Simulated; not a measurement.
# Sr2NiMoO6: a scan of the volume, part 3 of 3

Aim, for Sr2NiMoO6: follow energy and moments against volume.

DFT PBE+U, scalar-relativistic, plane waves, PAW.

## 5. V/V0 = 1.18, start: ferrimagnetic in the cell, signs +-

The COD entry's cell or inner coordinates are ideal or old and differ from later refinements, so a difference from it is no clean test against experiment.

input.yaml reads:

```yaml
crystal:
  lattice:
    - [0.0, 4.1624271909, 4.1624271909]
    - [4.1624271909, 0.0, 4.1624271909]
    - [4.1624271909, 4.1624271909, 0.0]
  atoms:
    - { symbol: Sr, position: [0.25, 0.25, 0.25] }
    - { symbol: Sr, position: [0.75, 0.75, 0.75] }
    - { symbol: Ni, position: [0.5, 0.5, 0.5], spin: 2.0 }
    - { symbol: Mo, position: [0.0, 0.0, 0.0], spin: -1.0 }
    - { symbol: O, position: [0.75, 0.25, 0.25] }
    - { symbol: O, position: [0.25, 0.75, 0.25] }
    - { symbol: O, position: [0.25, 0.75, 0.75] }
    - { symbol: O, position: [0.75, 0.25, 0.75] }
    - { symbol: O, position: [0.25, 0.25, 0.75] }
    - { symbol: O, position: [0.75, 0.75, 0.25] }
basis:
  ecutwfc: 420
kpoints:
  mp_grid: { grid: [6, 6, 6] }
hamiltonian:
  xc: pbe
  hubbard:
    sites:
      - { species: Ni, l: d, u_eff: 6.2 }
      - { species: Mo, l: d, u_eff: 4.38 }
scf:
  occupations: { method: gaussian, width: 0.02 }
output:
  forces: true
  stress: true
  eigenvalues: true
  populations: true
magnetization:
  spin_polarized: true
```

Run with:

```bash
dft run input.yaml --threads 2 --pin off --max-ram 5120MiB --backend cpu --events-out ev --progress --plain --runs-dir out
```

Standard output:

```text
Warning: RAYON_NUM_THREADS=2 ignored (pool sized by the plan → 2); use --threads N
Sr: projections on atomic orbitals take those of the free atom [Ar 3d10] 4s2 4p6 5s2, of charge +0.00 (hamiltonian.pseudopotentials.projection_atoms); the dataset's partial waves leave at most 2.8e-6 of an orbital's norm unspanned inside its sphere
Ni: projections on atomic orbitals take those of the free atom [Ne] 3s2 3p6 3d8 4s2, of charge +0.00 (hamiltonian.pseudopotentials.projection_atoms); the dataset's partial waves leave at most 1.6e-6 of an orbital's norm unspanned inside its sphere
Mo: projections on atomic orbitals take those of the free atom [Ar 3d10] 4s2 4p6 4d5 5s1, of charge +0.00 (hamiltonian.pseudopotentials.projection_atoms); the dataset's partial waves leave at most 6.0e-6 of an orbital's norm unspanned inside its sphere
O: projections on atomic orbitals take those of the free atom [He] 2s2 2p4, of charge +0.00 (hamiltonian.pseudopotentials.projection_atoms); the dataset's partial waves leave at most 1.9e-8 of an orbital's norm unspanned inside its sphere
Engine: dft, aarch64-unknown-linux-gnu
Pseudopotentials: kind: paw
Pseudopotential: Sr, paw, valence charge 10, recommended cutoff 420 eV (normal), Sr.paw
Pseudopotential: Ni, paw, valence charge 18, recommended cutoff 420 eV (normal), Ni.paw
Pseudopotential: Mo, paw, valence charge 14, recommended cutoff 420 eV (normal), Mo.paw
Pseudopotential: O, paw, valence charge 6, recommended cutoff 420 eV (normal), O.paw
Functional definition: PBE
  parameter kappa = 0.804
  parameter beta = 0.06672455060314922
  exchange = pbe_x(kappa = kappa, mu = beta*pi^2/3)
  correlation = pbe_c(beta = beta)
Crystal: 10 atoms, lattice volume = 144.235 Å³
Basis set: ecut = 420 eV, 2741 PW (Γ), exchange–correlation on 80×80×80 points (8 copies of the dense FFT grid, shifted against one another)
Bands: 56, of which v1, the nominal top of the filled ones, is band 44 counted from 1 (43 counted from 0)
Symmetry: 48 space group operations
Space group: Fm-3m (ITA 225), of the structure as read, at distance tolerance 5.2e-5 Å
Magnetic group: BNS 225.116 (UNI 1618), of the structure as read, at distance tolerance 5.2e-5 Å
k-points: 16 of 216
Non-local potential: Sr, projectors of the file, l = 0: 3, l = 1: 2, l = 2: 2
Non-local potential: Ni, projectors of the file, l = 0: 3, l = 1: 2, l = 2: 3, l = 3: 1
Non-local potential: Mo, projectors of the file, l = 0: 3, l = 1: 2, l = 2: 2, l = 3: 1
Non-local potential: O, projectors of the file, l = 0: 2, l = 1: 2, l = 2: 1
PAW form: soft (Blöchl's): semilocal exchange-correlation on the pseudo side does not see the compensation charge
PAW one-centre angular grid: Sr, 110 points (default); XC on 64 Gauss nodes
PAW one-centre angular grid: Ni, 590 points (default); XC on 64 Gauss nodes
PAW one-centre angular grid: Mo, 590 points (default); XC on 64 Gauss nodes
PAW one-centre angular grid: O, 110 points (default); XC on 64 Gauss nodes
Initial density: superposition of atomic densities (chi_scale 0.1, normalization cell, long waves kept (reshape's long-wave potential 0.01 eV rms))
Starting moments: Σ|m| = 3 μB on 2 of 10 sites
Initial wavefunctions: pseudopotential atomic-orbital guess
Functional: x = pbe(κ = 0.804, μ = 0.2195149727645171), c = pbe(β = 0.06672455060314922)
SCF iter   1: F=—  HF=-21297.882052 eV  |F-HF|=—  |Δ(HF+E_count)|=         —  Δρ=1.80e-1 (↑4.80e-2 ↓1.80e-1)  dr2=8.77e1  dr2_m=6.66e0  M=0.610 μB ∫|m|=1.032 μB  β_m=0.30  ethr=3.10e-3  ⟨swp⟩=8.9  Hψ=8150  notcnv=0
preconditioner: auto → Resta (q_TF=auto, 2.513 Å⁻¹)  ε∞=4.9  [insulator: Δε(μ)=0.041 eV  Ē_g=12.916 eV  σ=0.020 eV  W_gap=0.70  n_scr=50 (ndim 8)  ℏωp=25.5 eV  f_vac=0.000  D(μ)=10.67/eV (n_scr^D=112)  ε∞_Penn≈4.9]
spin=Collinear: Resta preconditioning applied to the charge; magnetization (m = ρ↑ − ρ↓) channel mixes plain (no charge-response kernel on spin).
SCF iter   2: F=—  HF=-21287.783572 eV  |F-HF|=—  |Δ(HF+E_count)|=    1.01e1  Δρ=8.33e-2 (↑3.14e-2 ↓8.33e-2)  dr2=1.29e1  dr2_m=1.44e0  M=2.000 μB ∫|m|=2.955 μB  β_m=0.30  ethr=3.10e-3  ⟨swp⟩=4.0  Hψ=4318  notcnv=0  defer=192
SCF iter   3: F=—  HF=-21286.542275 eV  |F-HF|=—  |Δ(HF+E_count)|=    1.24e0  Δρ=3.29e-2 (↑1.81e-2 ↓3.29e-2)  dr2=3.77e0  dr2_m=2.96e-1  M=2.000 μB ∫|m|=2.531 μB  β_m=0.30  ethr=3.10e-3  ⟨swp⟩=3.6  Hψ=3881  notcnv=0  defer=211
SCF iter   4: F=—  HF=-21286.810473 eV  |F-HF|=—  |Δ(HF+E_count)|=   2.68e-1  Δρ=2.28e-2 (↑2.07e-2 ↓2.28e-2)  dr2=2.77e0  dr2_m=2.45e-1  M=2.000 μB ∫|m|=2.703 μB  β_m=0.30  ethr=3.10e-3  ⟨swp⟩=3.4  Hψ=3079  notcnv=0  defer=214
SCF iter   5: F=—  HF=-21290.229835 eV  |F-HF|=—  |Δ(HF+E_count)|=    3.42e0  Δρ=4.86e-2 (↑3.39e-2 ↓4.86e-2)  dr2=1.76e1  dr2_m=1.84e-1  M=2.000 μB ∫|m|=2.312 μB  β_m=0.30  ethr=3.10e-3  ⟨swp⟩=4.2  Hψ=4624  notcnv=0  defer=186
SCF iter   6: F=—  HF=-21287.391102 eV  |F-HF|=—  |Δ(HF+E_count)|=    2.84e0  Δρ=1.88e-2 (↑1.15e-2 ↓1.88e-2)  dr2=1.55e0  dr2_m=1.12e-1  M=2.000 μB ∫|m|=2.407 μB  β_m=0.30  ethr=3.10e-3  ⟨swp⟩=3.8  Hψ=4392  notcnv=0  defer=209
SCF iter   7: F=—  HF=-21287.353682 eV  |F-HF|=—  |Δ(HF+E_count)|=   3.74e-2  Δρ=9.60e-3 (↑6.22e-3 ↓9.60e-3)  dr2=1.00e-1  dr2_m=7.15e-2  M=2.000 μB ∫|m|=2.433 μB  β_m=0.30  ethr=1.76e-3  ⟨swp⟩=3.2  Hψ=2373  notcnv=0  defer=203
SCF iter   8: F=—  HF=-21287.468392 eV  |F-HF|=—  |Δ(HF+E_count)|=   1.15e-1  Δρ=7.93e-3 (↑4.05e-3 ↓7.93e-3)  dr2=9.41e-2  dr2_m=3.92e-2  M=2.000 μB ∫|m|=2.375 μB  β_m=0.30  ethr=1.14e-4  ⟨swp⟩=3.0  Hψ=3158  notcnv=0  defer=208
SCF iter   9: F=—  HF=-21287.515646 eV  |F-HF|=—  |Δ(HF+E_count)|=   4.73e-2  Δρ=4.63e-3 (↑4.16e-3 ↓4.63e-3)  dr2=3.69e-2  dr2_m=2.11e-2  M=2.000 μB ∫|m|=2.343 μB  β_m=0.30  ethr=1.07e-4  ⟨swp⟩=2.1  Hψ=2560  notcnv=0  defer=206
Mixer restart at iter 9: flushing history
spin-set hold released at iteration 9 (site moments contracting): the magnetisation degrees of freedom join the quasi-Newton model from the next iteration; the mixer history was flushed
[... 15 lines left out ...]
SCF 1 converged in 21 iterations: F = -21287.600399 eV  dr2 = 2.18e-8
Starting moments: Σ|m| = 7 μB on 2 of 10 sites
[... 1 line left out ...]
preconditioner: auto → Kerker (q_TF=auto, 2.513 Å⁻¹)  [metal: Δε(μ)=0.008 eV  Ē_g=12.809 eV  σ=0.020 eV  W_gap=0.23  n_scr=50 (ndim 8)  ℏωp=25.5 eV  f_vac=0.000  D(μ)=11.12/eV (n_scr^D=136)]
spin=Collinear: Kerker preconditioning applied to the charge; magnetization (m = ρ↑ − ρ↓) channel mixes plain (no charge-response kernel on spin).
[... 1 line left out ...]
preconditioner: auto → Resta (q_TF=auto, 2.513 Å⁻¹)  ε∞=5.3  [insulator: Δε(μ)=0.278 eV  Ē_g=12.317 eV  σ=0.020 eV  W_gap=1.00  n_scr=50 (ndim 8)  ℏωp=25.5 eV  f_vac=0.000  D(μ)=0.00/eV (n_scr^D=0)  ε∞_Penn≈5.3]
spin=Collinear: Resta preconditioning applied to the charge; magnetization (m = ρ↑ − ρ↓) channel mixes plain (no charge-response kernel on spin).
[... 7 lines left out ...]
spin-set hold released at iteration 8 (site moments contracting): the magnetisation degrees of freedom join the quasi-Newton model from the next iteration; the mixer history was flushed
[... 3 lines left out ...]
SCF iter  12: F=—  HF=-21287.570643 eV  |F-HF|=—  |Δ(HF+E_count)|=   2.47e-2  Δρ=3.00e-3 (↑1.29e-3 ↓3.00e-3)  dr2=6.31e-3  dr2_m=5.87e-3  M=2.000 μB ∫|m|=2.598 μB  β_m=0.94  ethr=1.93e-6  ⟨swp⟩=2.8  Hψ=3649  notcnv=0  defer=200
SCF iter  13: F=—  HF=-21287.597710 eV  |F-HF|=—  |Δ(HF+E_count)|=   2.71e-2  Δρ=1.69e-3 (↑1.69e-3 ↓1.54e-3)  dr2=7.04e-3  dr2_m=7.35e-4  M=2.000 μB ∫|m|=2.175 μB  β_m=0.81  ethr=1.93e-6  ⟨swp⟩=3.3  Hψ=3904  notcnv=0  defer=200
SCF iter  14: F=—  HF=-21287.599344 eV  |F-HF|=—  |Δ(HF+E_count)|=   1.63e-3  Δρ=7.55e-4 (↑7.55e-4 ↓6.80e-4)  dr2=1.82e-3  dr2_m=2.26e-4  M=2.000 μB ∫|m|=2.079 μB  β_m=0.80  ethr=1.93e-6  ⟨swp⟩=2.7  Hψ=3567  notcnv=0  defer=200
SCF iter  15: F=—  HF=-21287.600311 eV  |F-HF|=—  |Δ(HF+E_count)|=   9.67e-4  Δρ=1.95e-4 (↑1.95e-4 ↓1.50e-4)  dr2=5.07e-5  dr2_m=2.51e-5  M=2.000 μB ∫|m|=2.054 μB  β_m=0.90  ethr=1.93e-6  ⟨swp⟩=2.0  Hψ=3305  notcnv=0  defer=202
SCF iter  16: F=—  HF=-21287.600373 eV  |F-HF|=—  |Δ(HF+E_count)|=   6.20e-5  Δρ=7.49e-5 (↑4.66e-5 ↓7.49e-5)  dr2=5.47e-6  dr2_m=4.07e-6  M=2.000 μB ∫|m|=2.054 μB  β_m=0.95  ethr=5.76e-8  ⟨swp⟩=2.1  Hψ=2826  notcnv=0  defer=202
SCF iter  17: F=—  HF=-21287.600399 eV  |F-HF|=—  |Δ(HF+E_count)|=   2.61e-5  Δρ=1.80e-5 (↑1.80e-5 ↓1.42e-5)  dr2=2.12e-6  dr2_m=8.89e-8  M=2.000 μB ∫|m|=2.057 μB  β_m=0.98  ethr=6.22e-9  ⟨swp⟩=2.7  Hψ=3058  notcnv=0  defer=202
SCF iter  18: F=—  HF=-21287.600399 eV  |F-HF|=—  |Δ(HF+E_count)|=   2.08e-7  Δρ=5.12e-6 (↑3.96e-6 ↓5.12e-6)  dr2=1.75e-7  dr2_m=7.99e-9  M=2.000 μB ∫|m|=2.058 μB  β_m=0.92  ethr=2.41e-9  ⟨swp⟩=2.0  Hψ=2570  notcnv=0  defer=202
SCF iter  19: F=-21287.600399 eV  HF=-21287.600399 eV  |F-HF|=5.01e-8  |Δ(HF+E_count)|=   3.26e-9  Δρ=3.08e-6 (↑2.26e-6 ↓3.08e-6)  dr2=5.15e-8  dr2_m=9.96e-10  M=2.000 μB ∫|m|=2.058 μB  ethr=1.14e-10  ⟨swp⟩=2.2  Hψ=3339  notcnv=0
SCF 2 converged in 19 iterations: F = -21287.600399 eV  dr2 = 5.15e-8
Symmetry: 8 space group operations
k-points: 36 of 216
Initial density: read from a saved state, or passed on in memory by an earlier SCF of this step, an earlier step, the calling program or the single point that the run made first
Starting moments: Σ|m| = 3 μB on 2 of 10 sites; this step starts from the density that it was given
iter 1 solved again at ethr=4.12e-11 eV; its pass at ethr=1.14e-6 eV (dr2=3.63e-8 eV) is discarded
SCF iter   1: F=—  HF=-21287.600399 eV  |F-HF|=—  |Δ(HF+E_count)|=         —  Δρ=1.89e-6 (↑1.89e-6 ↓1.64e-6)  dr2=2.18e-8  dr2_m=6.66e-11  M=2.000 μB ∫|m|=2.058 μB  ethr=4.12e-11  ⟨swp⟩=1.1  Hψ=46723  notcnv=0
preconditioner: auto → Resta (q_TF=auto, 2.513 Å⁻¹)  ε∞=5.4  [insulator: Δε(μ)=1.450 eV  Ē_g=12.219 eV  σ=0.020 eV  W_gap=1.00  n_scr=50 (ndim 8)  ℏωp=25.5 eV  f_vac=0.012  D(μ)=0.00/eV (n_scr^D=0)  ε∞_Penn≈5.4]
spin=Collinear: Resta preconditioning applied to the charge; magnetization (m = ρ↑ − ρ↓) channel mixes plain (no charge-response kernel on spin).
an SCF along what the orbitals of the run's state read of its open shells (or to have them read: on a GPU, or by another smearing), with 40 of the crystal's symmetry operations given up (36 k-points in place of 16), reached no lower state that the run goes on to. This is no proof of a minimum
SCF converged after 21 iterations
an eigenvalue changed by more than its tolerance at an iteration that met the thresholds in force, so the SCF went on 2 times, its first undamped step at iteration 19: the last check found none over its tolerance
Magnetization: 2.0000 μB (45.0000 up, 43.0000 down)
Absolute magnetization: 2.0573 μB (∫|ρ↑−ρ↓|, with the PAW one-centre terms)
Spin contamination: 0.0048 ħ² per cell (⟨S²⟩ above its minimum at these occupations)
Per-site moments (μB) at R_I (Å): [(-0.0006047728568704734, 1.2141032033132733), (-0.0006047728568705006, 1.2141032033132728), (1.7272031712137348, 0.8585006081231249), (0.06518932597799203, 0.858500608123125), (0.01960003428212635, 0.858500608123125), (0.019600034282126453, 0.858500608123125), (0.019600034282126397, 0.8585006081231249), (0.019600034282126432, 0.8585006081231249), (0.019600034282126314, 0.858500608123125), (0.019600034282126408, 0.8585006081231249)]
Free energy (F): -21287.600399 eV
Harris-Foulkes:  -21287.600399 eV  (|F-HF|=1.94e-8)
Internal energy: -21287.600399 eV  (E = F + TS)
E sigma→0 (E₀):  -21287.600399 eV
Fermi energy:    8.662054 eV
--- Per-component energies (eV) ---
  E_band       = -853.651913
  E_kinetic    = 2222.483414
  E_local      = -9556.908060  (includes V_loc(G=0)·N_el)
  E_nonlocal   = 1466.688393
  E_hartree    = 3602.698713
  E_xc         = -1048.407723
  E_vxc        = -1214.636441  (∫ρ·V_xc dr)
  E_hubbard    = 6.097823  (on-site DFT+U / exact-exchange correction)
  E_vhub       = -22.168670  (the Hubbard potential's part of the band-sum identity)
  E_paw        = -11162.050348  (= ΣΔE_a)
  E_vpaw       = -954.523099  (= ΣTr[D̂ρ^β])
  E_aug_tail   = 0.015458  (compensation charges beyond the density's cutoff)
  E_ewald      = -6818.218069
  E_smearing   = -0.000000  (= −TS)
  E_closure    = 0.000000  (closes the sum)
  Σ components = -21287.600399   (vs F -21287.600399, Δ=0.00e0)
--- Forces (eV/Å), atoms counted from 1 ---
  atom   1  Sr    -0.00000000     0.00000000    -0.00000000
  atom   2  Sr    -0.00000000    -0.00000000     0.00000000
  atom   3  Ni     0.00000000    -0.00000000    -0.00000000
  atom   4  Mo    -0.00000000    -0.00000000     0.00000000
  atom   5  O     -2.91876479    -0.00000000     0.00000000
  atom   6  O      0.00000000    -2.91876479    -0.00000000
  atom   7  O      2.91876479     0.00000000     0.00000000
  atom   8  O     -0.00000000     2.91876479     0.00000000
  atom   9  O      0.00000000    -0.00000000    -2.91876479
  atom  10  O      0.00000000     0.00000000     2.91876479
  max |Σ_I F_I| component: 4.44e-16 eV/Å
--- Stress (GPa, compression-positive) ---
      -18.471659      -0.000000       0.000000
        0.000000     -18.471659       0.000000
        0.000000       0.000000     -18.471659
  P = ⅓ Tr σ = -18.4717 GPa (-184.717 kbar)
--- Band table (eV; the first three rows and the last of 32) ---
  k-point 0 ↑: bands = ["-95.9412", "-56.3001", "-56.3001", "-56.3001", "-54.8144", "-28.7094", "-28.7094", "-28.7094", "-25.4485", "-25.4257", "-8.9887", "-8.2134", "-8.2134", "-8.0297", "-8.0297", "-8.0297", "-7.5028", "-7.5028", "-7.5028", "-7.3811", "-7.3811", "-7.3811", "1.6124", "1.6124", "2.9339", "2.9843", "2.9843", "2.9843", "4.9766", "4.9766", "4.9766", "5.0569", "5.0569", "5.0569", "5.5669", "5.5669", "7.0138", "7.0138", "7.0138", "7.3998", "7.3998", "7.3998", "7.9080", "7.9080", "7.9080", "9.5068", "9.5068", "9.5068", "12.4491", "13.1636", "13.1636", "13.4537", "13.4537", "14.1312", "14.1312", "14.1312"]
  k-point 1 ↑: bands = ["-95.9412", "-56.3001", "-56.3001", "-56.3001", "-54.8144", "-28.7095", "-28.7094", "-28.7094", "-25.4468", "-25.4269", "-8.9833", "-8.2480", "-8.2480", "-8.2217", "-8.0599", "-8.0599", "-7.4500", "-7.4500", "-7.3563", "-7.3563", "-7.3511", "-7.3187", "1.6822", "1.6822", "2.9753", "3.0055", "3.0055", "3.1053", "4.5685", "4.5685", "4.7016", "4.9521", "4.9521", "5.1226", "5.9772", "5.9772", "6.8895", "6.8895", "7.0521", "7.0676", "7.5122", "7.5122", "7.7558", "7.7558", "7.8428", "9.5194", "9.5665", "9.5665", "12.8805", "13.2093", "13.2093", "13.4555", "13.4555", "14.3225", "14.4435", "14.4435"]
  k-point 2 ↑: bands = ["-95.9412", "-56.3001", "-56.3001", "-56.3001", "-54.8144", "-28.7097", "-28.7095", "-28.7095", "-25.4420", "-25.4303", "-8.9369", "-8.5226", "-8.3105", "-8.3105", "-8.1081", "-8.1081", "-7.3611", "-7.3611", "-7.3091", "-7.3091", "-7.1918", "-7.1674", "1.8474", "1.8474", "2.9802", "3.0529", "3.0529", "3.5434", "4.0152", "4.0152", "4.2912", "4.8574", "4.8574", "5.0391", "6.3831", "6.3831", "6.4163", "6.7107", "6.7107", "7.2168", "7.4123", "7.4123", "7.6716", "7.7835", "7.7835", "9.5198", "9.6486", "9.6486", "12.8899", "12.8899", "13.7806", "14.0811", "14.0811", "14.6004", "14.9190", "14.9190"]
  k-point 15 ↓: bands = ["-93.6782", "-54.7456", "-54.0908", "-54.0908", "-54.0908", "-28.6350", "-28.6348", "-28.6347", "-25.4380", "-25.4338", "-8.9627", "-8.7002", "-8.3138", "-8.1516", "-8.1390", "-8.0050", "-7.3546", "-7.3430", "-7.2568", "-7.1055", "-7.0406", "-7.0006", "2.9951", "3.5364", "3.8853", "3.9947", "4.0161", "4.5034", "4.7503", "4.8396", "5.0512", "5.3471", "5.5894", "5.8576", "6.1302", "6.4335", "6.5988", "6.7134", "6.8728", "7.0640", "7.3007", "7.3936", "7.6957", "9.5928", "9.9206", "10.1042", "11.3702", "11.5974", "12.7132", "13.8245", "14.7248", "14.8592", "15.0916", "15.1200", "15.5654", "15.7003"]
Occupation matrices written to <dir>
--- Löwdin populations: 10 sites ---
  site symbol       q [e]    m [muB]
     0     Sr      8.2818    -0.0004
     1     Sr      8.2818    -0.0004
     2     Ni     16.7102     1.7355
     3     Mo     12.5349     0.0882
     4      O      6.9133     0.0282
     5      O      6.9133     0.0282
     6      O      6.9133     0.0282
     7      O      6.9133     0.0282
     8      O      6.9133     0.0282
     9      O      6.9133     0.0282
  spilling = 0.008087 (of n_electrons = 88.000000)
```

Run time: 1.9 min. Hardware: 2 threads of Arm Neoverse N1, shared host; peak memory 1.3 GiB.

Result: -2128.7600 eV/atom at zero smearing, pressure -18.47 GPa, largest force 2.919 eV/Å and a gap of 1.45 eV on the mesh. Site moments in spheres: Ni +1.73, Mo +0.07 μB; cell moment 2.00 μB.

## 6. The sweep of the volume side by side

The cell is scaled evenly at fixed fractional positions; V0 is the volume of the base cell. Start: ferrimagnetic in the cell, signs +-. The moments by site are integrated in spheres around the atoms, sized by the neighbour distance.

| V/V0 | energy above the lowest (meV/atom) | pressure (GPa) | cell moment (μB) | site moments (μB) |
| --- | --- | --- | --- | --- |
| 1.04 | 0.00 | -5.2 | 2.00 | Ni +1.69, Mo +0.05 |
| 1.10 | 40.6 | -12.2 | 2.00 | Ni +1.71, Mo +0.06 |
| 1.18 | 136 | -18.5 | 2.00 | Ni +1.73, Mo +0.07 |

## 7. Results

This closing draws on all 3 parts.

| quantity | value |
| --- | --- |
| lowest point, start “ferrimagnetic in the cell, signs +-” | V/V0 = 1.04 |

For the start “ferrimagnetic in the cell, signs +-” the lowest point lies at V/V0 = 1.04, the smallest volume tried; all points are expanded cells, and the minimum lies below them. The largest site moment goes from 1.69 μB at the smallest volume to 1.73 μB at the largest. The listed cell is far from this method's equilibrium (0.9 GPa, forces up to 2.41 eV/Å), so its values are not those of the relaxed crystal. The magnetic state reached may not be the lowest one.
